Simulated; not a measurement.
**HCl on a Be(001) slab cut from the P6_3/mmc phase: a line through an energy map**

How does the energy of HCl on a Be(001) slab cut from the P6_3/mmc phase (16 atoms of substrate and one adsorbate in a 2 × 2 cell) vary with height of the HCl axis above the plane of Be13, at distance Cl17-H18 = 1.290 Å?

The COD cell was measured well above room temperature, so it is larger than a cold one.

Program: an electronic-structure code. Level of theory: DFT PBE, scalar-relativistic, plane waves, PAW. These are calculated values, not measurements.

17 further runs of the same task are left out: 17 set aside as unsound or not needed.

## 1. The structure to begin with

Symmetry: Cm, No. 8, monoclinic system. Conventional cell: a = 7.838 Å, b = 4.525 Å, c = 23.476 Å, α = 90.00°, β = 90.00°, γ = 90.00°. Be (site symmetry m) is surrounded by 9 Be at 2.21 to 2.26 Å. Be (site symmetry 1) has 9 Be at 2.21 to 2.26 Å as nearest neighbours. Be (site symmetry m) is surrounded by 12 Be at 2.21 to 2.26 Å. Around Be (site symmetry 1) lie 12 Be at 2.21 to 2.26 Å. Be (site symmetry m) is surrounded by 12 Be at 2.25 to 2.28 Å. Be (site symmetry 1) is surrounded by 12 Be at 2.25 to 2.28 Å. Only part of the 14 independent sites is listed.

As a file:

```cif
data_structure
_symmetry_space_group_name_H-M 'Cm'
_symmetry_Int_Tables_number 8
_cell_length_a 7.8383
_cell_length_b 4.5254
_cell_length_c 23.4762
_cell_angle_alpha 90.000
_cell_angle_beta 90.000
_cell_angle_gamma 90.000
_cell_volume 832.74
loop_
_atom_site_label
_atom_site_type_symbol
_atom_site_symmetry_multiplicity
_atom_site_Wyckoff_symbol
_atom_site_fract_x
_atom_site_fract_y
_atom_site_fract_z
_atom_site_occupancy
Be1 Be 2 a 0.33333 0.00000 0.17039 1
Be2 Be 4 b 0.08333 0.25000 0.17039 1
Be3 Be 2 a 0.33333 0.50000 0.17039 1
Be4 Be 2 a 0.16667 0.00000 0.24635 1
Be5 Be 4 b 0.91667 0.25000 0.24635 1
Be6 Be 2 a 0.16667 0.50000 0.24635 1
Be7 Be 2 a 0.33333 0.00000 0.32419 1
Be8 Be 4 b 0.08333 0.25000 0.32419 1
Be9 Be 2 a 0.33333 0.50000 0.32419 1
Be10 Be 2 a 0.16667 0.00000 0.40365 1
Be11 Be 4 b 0.91667 0.25000 0.40365 1
Be12 Be 2 a 0.16667 0.50000 0.40365 1
Cl1 Cl 2 a 0.08438 0.00000 0.46499 1
H1 H 2 a 0.24896 0.00000 0.46499 1
```

This is the geometry of the first run shown, built on a cell relaxed beforehand with the same method.

## 2. What is varied

Atoms count from 1 in the order of the input.

HCl lies flat over one site of a rigid substrate while its bond length and height are varied.

First coordinate, distance Cl17-H18: 8 values from 1.190 to 2.747 Å. Second coordinate, height of the HCl axis above the plane of Be13: 8 values from 0.80 to 3.60 Å.

Nothing else is relaxed. Points are written as (first, second).

## 3. Point (1.290 Å, 1.44 Å)

A dipole layer in the vacuum cancels the field that periodic copies would set up if the slab's two faces differ.

File input.yaml:

```yaml
crystal:
  lattice:
    - [4.5254381371, 0.0, 0.0]
    - [-2.2627190685, 3.91914439, 0.0]
    - [0.0, 0.0, 23.4761958197]
  atoms:
    - { symbol: Be, position: [0.3333333333, 0.1666666667, 0.1703853568] }
    - { symbol: Be, position: [0.3333333333, 0.6666666667, 0.1703853568] }
    - { symbol: Be, position: [0.8333333333, 0.1666666667, 0.1703853568] }
    - { symbol: Be, position: [0.8333333333, 0.6666666667, 0.1703853568] }
    - { symbol: Be, position: [0.1666666667, 0.3333333333, 0.2463518712] }
    - { symbol: Be, position: [0.1666666667, 0.8333333333, 0.2463518712] }
    - { symbol: Be, position: [0.6666666667, 0.3333333333, 0.2463518712] }
    - { symbol: Be, position: [0.6666666667, 0.8333333333, 0.2463518712] }
    - { symbol: Be, position: [0.3333333333, 0.1666666667, 0.3241945596] }
    - { symbol: Be, position: [0.3333333333, 0.6666666667, 0.3241945596] }
    - { symbol: Be, position: [0.8333333333, 0.1666666667, 0.3241945596] }
    - { symbol: Be, position: [0.8333333333, 0.6666666667, 0.3241945596] }
    - { symbol: Be, position: [0.1666666667, 0.3333333333, 0.4036512514] }
    - { symbol: Be, position: [0.1666666667, 0.8333333333, 0.4036512514] }
    - { symbol: Be, position: [0.6666666667, 0.3333333333, 0.4036512514] }
    - { symbol: Be, position: [0.6666666667, 0.8333333333, 0.4036512514] }
    - { symbol: Cl, position: [0.0843782976, 0.4156217024, 0.4649899798] }
    - { symbol: H, position: [0.2489550357, 0.2510449643, 0.4649899798] }
basis:
  ecutwfc: 420
kpoints:
  mp_grid: { grid: [6, 6, 1] }
hamiltonian:
  xc: pbe
scf:
  occupations: { method: gaussian, width: 0.1 }
output:
  forces: true
  eigenvalues: true
efield:
  axis: 3
  dipole_correction: true
  ramp_width: 0.04
```

The run is started by

```bash
> dft run input.yaml --threads 1 --pin off --max-ram 3072MiB --backend cpu --events-out ev --progress --plain --runs-dir out
```

The log of the run, shortened:

```text
Warning: RAYON_NUM_THREADS=1 ignored (pool sized by the plan → 1); use --threads N
[...]
Pseudopotentials: kind: paw
Pseudopotential: Be, paw, valence charge 2, recommended cutoff 420 eV (normal), Be.paw
Pseudopotential: Cl, paw, valence charge 7, recommended cutoff 420 eV (normal), Cl.paw
Pseudopotential: H, paw, valence charge 1, recommended cutoff 420 eV (normal), H.paw
Functional definition: PBE
[...]
Crystal: 18 atoms, lattice volume = 416.370 Å³
Basis set: ecut = 420 eV, 8113 PW (Γ), exchange–correlation on 64×64×320 points (8 copies of the dense FFT grid, shifted against one another)
Bands: 38, of which v1, the nominal top of the filled ones, is band 20 counted from 1 (19 counted from 0)
Symmetry: 2 space group operations
Space group: Cm (ITA 8), of the structure as read, at distance tolerance 7.5e-5 Å
k-points: 13 of 36 (time reversal used)
[...]
SCF iter   1: F=—  HF=-2571.749184 eV  |F-HF|=—  |Δ(HF+E_count)|=         —  Δρ=5.57e-3  dr2=2.04e0  ethr=1.77e-3  p=0.285 e·Å  D=1.24e-1 V/Å  ΔV_dip=-2.90 eV  dr2_dipole=6.37e-1  V_vac-E_F(+/−)=2.82/5.72 eV  ⟨swp⟩=11.8  Hψ=4396  notcnv=0  defer=65
[...]
SCF iter   9: F=-2571.638276 eV  HF=-2571.638276 eV  |F-HF|=3.17e-8  |Δ(HF+E_count)|=   1.13e-7  Δρ=1.14e-6  dr2=8.07e-9  ethr=2.50e-10  p=0.236 e·Å  D=1.03e-1 V/Å  ΔV_dip=-2.41 eV  dr2_dipole=9.19e-10  V_vac-E_F(+/−)=2.93/5.34 eV  ⟨swp⟩=20.3  Hψ=3872  notcnv=0
[...]
SCF converged after 9 iterations
Free energy (F): -2571.638276 eV
[...]
E sigma→0 (E₀):  -2571.623514 eV
Entropy (-TS):   -0.029525 eV (-1.640 meV/atom)
Fermi energy:    0.127865 eV
Dipole field:    D = 0.102744 V/Å  (p = 0.236414 e·Å, saw-weighted, corrected)
Work function:   Φ+ = 2.9289 eV   Φ− = 5.3409 eV
Levels:          The Fermi level and band energies are counted from a zero that moves with the ramp; work functions are not
[...]
--- Forces (eV/Å), atoms counted from 1 ---
  atom   1  Be    -0.01666120     0.00961935    -0.21694420
  atom   2  Be    -0.01630530    -0.04685194    -0.08182668
  atom   3  Be     0.03242232     0.03754678    -0.08182668
  atom   4  Be     0.05127012    -0.02960082    -0.18358066
  atom   5  Be    -0.07124607     0.04113394     0.46525780
  atom   6  Be    -0.03884483    -0.05354282     0.23432387
  atom   7  Be     0.02694703     0.06041202     0.23432387
  atom   8  Be    -0.00892379     0.00515215     0.19115863
[...]
--- Band table (eV; the first three rows and the last of 13) ---
[...]
```

Run time: 36 s. Hardware: 1 thread of Intel Xeon at 2.50GHz (Skylake/Cascade Lake), shared host; peak memory 0.57 GiB.

This gives work function 2.93 eV (top face), 5.34 eV (bottom face); dipole along +c 0.236 e·Å per cell.

## 4. The run at (1.290 Å, 1.76 Å)

input.yaml, as its differences from that of step 3:

```diff
@@ -22,4 +22,4 @@
     - { symbol: Be, position: [0.6666666667, 0.8333333333, 0.4036512514] }
-    - { symbol: Cl, position: [0.0843782976, 0.4156217024, 0.4649899798] }
-    - { symbol: H, position: [0.2489550357, 0.2510449643, 0.4649899798] }
+    - { symbol: Cl, position: [0.0843782976, 0.4156217024, 0.4786208083] }
+    - { symbol: H, position: [0.2489550357, 0.2510449643, 0.4786208083] }
 basis:
```

The run is started by

```bash
> dft run input.yaml --threads 1 --pin off --max-ram 3072MiB --backend cpu --events-out ev --progress --plain --runs-dir out
```

The log of the run, shortened:

```text
Warning: RAYON_NUM_THREADS=1 ignored (pool sized by the plan → 1); use --threads N
[...]
Pseudopotentials: kind: paw
Pseudopotential: Be, paw, valence charge 2, recommended cutoff 420 eV (normal), Be.paw
Pseudopotential: Cl, paw, valence charge 7, recommended cutoff 420 eV (normal), Cl.paw
Pseudopotential: H, paw, valence charge 1, recommended cutoff 420 eV (normal), H.paw
Functional definition: PBE
[...]
Crystal: 18 atoms, lattice volume = 416.370 Å³
Basis set: ecut = 420 eV, 8113 PW (Γ), exchange–correlation on 64×64×320 points (8 copies of the dense FFT grid, shifted against one another)
Bands: 38, of which v1, the nominal top of the filled ones, is band 20 counted from 1 (19 counted from 0)
Symmetry: 2 space group operations
Space group: Cm (ITA 8), of the structure as read, at distance tolerance 7.5e-5 Å
k-points: 13 of 36 (time reversal used)
[...]
SCF converged after 9 iterations
Free energy (F): -2574.159176 eV
[...]
E sigma→0 (E₀):  -2574.140903 eV
Entropy (-TS):   -0.036548 eV (-2.030 meV/atom)
Fermi energy:    0.063022 eV
Dipole field:    D = 0.091529 V/Å  (p = 0.210609 e·Å, saw-weighted, corrected)
Work function:   Φ+ = 3.1266 eV   Φ− = 5.2754 eV
Levels:          The Fermi level and band energies are counted from a zero that moves with the ramp; work functions are not
[...]
--- Forces (eV/Å), atoms counted from 1 ---
  atom   1  Be    -0.04144462     0.02392806    -0.24083205
  atom   2  Be    -0.04586711    -0.08522213    -0.07928655
  atom   3  Be     0.05087098     0.08233315    -0.07928655
  atom   4  Be     0.06805468    -0.03929139    -0.14450927
  atom   5  Be    -0.04811223     0.02777761     0.51503988
  atom   6  Be    -0.06407576    -0.06656403     0.25420759
  atom   7  Be     0.02560826     0.08877326     0.25420759
  atom   8  Be     0.02293658    -0.01324244     0.14856614
[...]
--- Band table (eV; the first three rows and the last of 13) ---
[...]
```

Run time: 32 s. Hardware: 1 thread of Intel Xeon at 2.50GHz (Skylake/Cascade Lake), shared host; peak memory 0.57 GiB.

Read from this run: work function 3.13 eV (top face), 5.28 eV (bottom face); dipole along +c 0.211 e·Å per cell.

## 5. The run at (1.290 Å, 2.08 Å)

input.yaml, as its differences from that of step 4:

```diff
@@ -22,4 +22,4 @@
     - { symbol: Be, position: [0.6666666667, 0.8333333333, 0.4036512514] }
-    - { symbol: Cl, position: [0.0843782976, 0.4156217024, 0.4786208083] }
-    - { symbol: H, position: [0.2489550357, 0.2510449643, 0.4786208083] }
+    - { symbol: Cl, position: [0.0843782976, 0.4156217024, 0.4922516369] }
+    - { symbol: H, position: [0.2489550357, 0.2510449643, 0.4922516369] }
 basis:
@@ -35,2 +35,6 @@
   eigenvalues: true
+  write_density: true
+  write_potential: true
+  elf: true
+  volumetric_format: npy
 efield:
```

The run is started by

```bash
> dft run input.yaml --threads 1 --pin off --max-ram 3072MiB --backend cpu --events-out ev --progress --plain --runs-dir out
```

The log of the run, shortened:

```text
Warning: RAYON_NUM_THREADS=1 ignored (pool sized by the plan → 1); use --threads N
[...]
Pseudopotentials: kind: paw
Pseudopotential: Be, paw, valence charge 2, recommended cutoff 420 eV (normal), Be.paw
Pseudopotential: Cl, paw, valence charge 7, recommended cutoff 420 eV (normal), Cl.paw
Pseudopotential: H, paw, valence charge 1, recommended cutoff 420 eV (normal), H.paw
Functional definition: PBE
[...]
Crystal: 18 atoms, lattice volume = 416.370 Å³
Basis set: ecut = 420 eV, 8113 PW (Γ), exchange–correlation on 64×64×320 points (8 copies of the dense FFT grid, shifted against one another)
Bands: 38, of which v1, the nominal top of the filled ones, is band 20 counted from 1 (19 counted from 0)
Symmetry: 2 space group operations
Space group: Cm (ITA 8), of the structure as read, at distance tolerance 7.5e-5 Å
k-points: 13 of 36 (time reversal used)
[...]
WARN: The output density's exchange-correlation potential varies sharply where the density is thin. Do not read a vacuum level from v_tot or v_xc, or from such a field of the output density. On a cell that repeats whose density bears no net charge and no dipole along the vacuum's axis use [...]
SCF converged after 10 iterations
Free energy (F): -2575.172624 eV
[...]
E sigma→0 (E₀):  -2575.151538 eV
Entropy (-TS):   -0.042173 eV (-2.343 meV/atom)
Fermi energy:    -0.067347 eV
Dipole field:    D = 0.076752 V/Å  (p = 0.176607 e·Å, saw-weighted, corrected)
Work function:   Φ+ = 3.4654 eV   Φ− = 5.2672 eV
Levels:          The Fermi level and band energies are counted from a zero that moves with the ramp; work functions are not
[...]
--- Forces (eV/Å), atoms counted from 1 ---
  atom   1  Be    -0.03196630     0.01845575    -0.22703102
  atom   2  Be    -0.04270406    -0.06627440    -0.11010922
  atom   3  Be     0.03604328     0.07012000    -0.11010922
  atom   4  Be     0.05386232    -0.03109742    -0.15315924
  atom   5  Be    -0.01781386     0.01028484     0.47796707
  atom   6  Be    -0.05255756    -0.03797519     0.26250329
  atom   7  Be     0.00660870     0.06450378     0.26250329
  atom   8  Be     0.03047595    -0.01759530     0.15034031
[...]
--- Band table (eV; the first three rows and the last of 13) ---
[...]
```

Wall time 51 s (1 thread of Intel Xeon at 2.50GHz (Skylake/Cascade Lake), shared host); peak memory 0.58 GiB.

This gives work function 3.47 eV (top face), 5.27 eV (bottom face); dipole along +c 0.177 e·Å per cell.

Axes a, b and c in the maps are those of this run's conventional cell (a, b, c = 7.838, 4.525, 23.476 Å).

Density in a lattice plane of the grid's cell (edges 7.84 and 23.48 Å, at 0.250 of the third edge), which holds Be and Cl and H.

Ten even steps from ' ' (0.00 e/Å³) to '@' (1.45 e/Å³):
```
                
                
                
                
                
                
                
                
                
%%          @@@@
..          ..--
..........::....
................
................
..::......::....
................
................
                
                
                
```
Columns run along the first of these edges and rows up along the second, over one cell in 8 and 20 even steps from the bottom left corner. Atoms in the plane (fractional): Be at (0.08, 0.17), Be at (0.58, 0.17), Be at (0.92, 0.25), Be at (0.42, 0.25), Be at (0.08, 0.32), Be at (0.58, 0.32), Be at (0.92, 0.40), Be at (0.42, 0.40), Cl at (0.83, 0.49), H at (1.00, 0.49).

ELF in the same plane.

Values, 12 rows by 6 columns:
```
0.00 0.00 0.00 0.00 0.00 0.00
0.00 0.00 0.00 0.00 0.00 0.00
0.00 0.00 0.00 0.00 0.00 0.00
0.00 0.00 0.00 0.00 0.00 0.00
0.02 0.00 0.00 0.00 0.02 0.12
0.99 0.04 0.01 0.02 0.38 0.45
0.52 0.80 0.54 0.59 0.77 0.24
0.42 0.33 0.65 0.49 0.29 0.60
0.43 0.66 0.28 0.45 0.64 0.26
0.49 0.41 0.76 0.50 0.40 0.74
0.12 0.09 0.11 0.09 0.11 0.17
0.00 0.00 0.00 0.00 0.00 0.00
```
Columns run along the first of these edges and rows up along the second, over one cell in 6 and 12 even steps from the bottom left corner. Atoms in the plane (fractional): Be at (0.08, 0.17), Be at (0.58, 0.17), Be at (0.92, 0.25), Be at (0.42, 0.25), Be at (0.08, 0.32), Be at (0.58, 0.32), Be at (0.92, 0.40), Be at (0.42, 0.40), Cl at (0.83, 0.49), H at (1.00, 0.49).

Both are smooth fields of the valence electrons: close to the nuclei they are not physical.

The highest ELF values outside the cores: 0.99 at H; 0.93 beside Cl, off the lines to its neighbours, 0.8 Å from Cl; 0.87 between the atoms, 1.3 Å from Be.

## 6. Point (1.290 Å, 3.00 Å)

input.yaml, as its differences from that of step 5:

```diff
@@ -22,4 +22,4 @@
     - { symbol: Be, position: [0.6666666667, 0.8333333333, 0.4036512514] }
-    - { symbol: Cl, position: [0.0843782976, 0.4156217024, 0.4922516369] }
-    - { symbol: H, position: [0.2489550357, 0.2510449643, 0.4922516369] }
+    - { symbol: Cl, position: [0.0843782976, 0.4156217024, 0.5314402689] }
+    - { symbol: H, position: [0.2489550357, 0.2510449643, 0.5314402689] }
 basis:
@@ -35,6 +35,2 @@
   eigenvalues: true
-  write_density: true
-  write_potential: true
-  elf: true
-  volumetric_format: npy
 efield:
```

The run is started by

```bash
> dft run input.yaml --threads 1 --pin off --max-ram 3072MiB --backend cpu --events-out ev --progress --plain --runs-dir out
```

The log of the run, shortened:

```text
Warning: RAYON_NUM_THREADS=1 ignored (pool sized by the plan → 1); use --threads N
[...]
Pseudopotentials: kind: paw
Pseudopotential: Be, paw, valence charge 2, recommended cutoff 420 eV (normal), Be.paw
Pseudopotential: Cl, paw, valence charge 7, recommended cutoff 420 eV (normal), Cl.paw
Pseudopotential: H, paw, valence charge 1, recommended cutoff 420 eV (normal), H.paw
Functional definition: PBE
[...]
Crystal: 18 atoms, lattice volume = 416.370 Å³
Basis set: ecut = 420 eV, 8113 PW (Γ), exchange–correlation on 64×64×320 points (8 copies of the dense FFT grid, shifted against one another)
Bands: 38, of which v1, the nominal top of the filled ones, is band 20 counted from 1 (19 counted from 0)
Symmetry: 2 space group operations
Space group: Cm (ITA 8), of the structure as read, at distance tolerance 7.5e-5 Å
k-points: 13 of 36 (time reversal used)
[...]
SCF converged after 9 iterations
Free energy (F): -2576.239434 eV
[...]
E sigma→0 (E₀):  -2576.213855 eV
Entropy (-TS):   -0.051156 eV (-2.842 meV/atom)
Fermi energy:    -0.579307 eV
Dipole field:    D = 0.024363 V/Å  (p = 0.056060 e·Å, saw-weighted, corrected)
Work function:   Φ+ = 4.7705 eV   Φ− = 5.3425 eV
Levels:          The Fermi level and band energies are counted from a zero that moves with the ramp; work functions are not
[...]
--- Forces (eV/Å), atoms counted from 1 ---
  atom   1  Be    -0.00455279     0.00262856    -0.19761877
  atom   2  Be    -0.00720275    -0.00694113    -0.16969951
  atom   3  Be     0.00240982     0.00970833    -0.16969951
  atom   4  Be     0.00821844    -0.00474492    -0.18724550
  atom   5  Be     0.00804170    -0.00464288     0.28625139
  atom   6  Be    -0.00620435     0.00332391     0.24908373
  atom   7  Be    -0.00598076     0.00371117     0.24908373
  atom   8  Be     0.00571890    -0.00330181     0.22878500
[...]
--- Band table (eV; the first three rows and the last of 13) ---
[...]
```

Wall time 36 s (1 thread of Intel Xeon at 2.50GHz (Skylake/Cascade Lake), shared host); peak memory 0.57 GiB.

Read from this run: work function 4.77 eV (top face), 5.34 eV (bottom face); dipole along +c 0.056 e·Å per cell.

(Continued in part 2 of 2.)
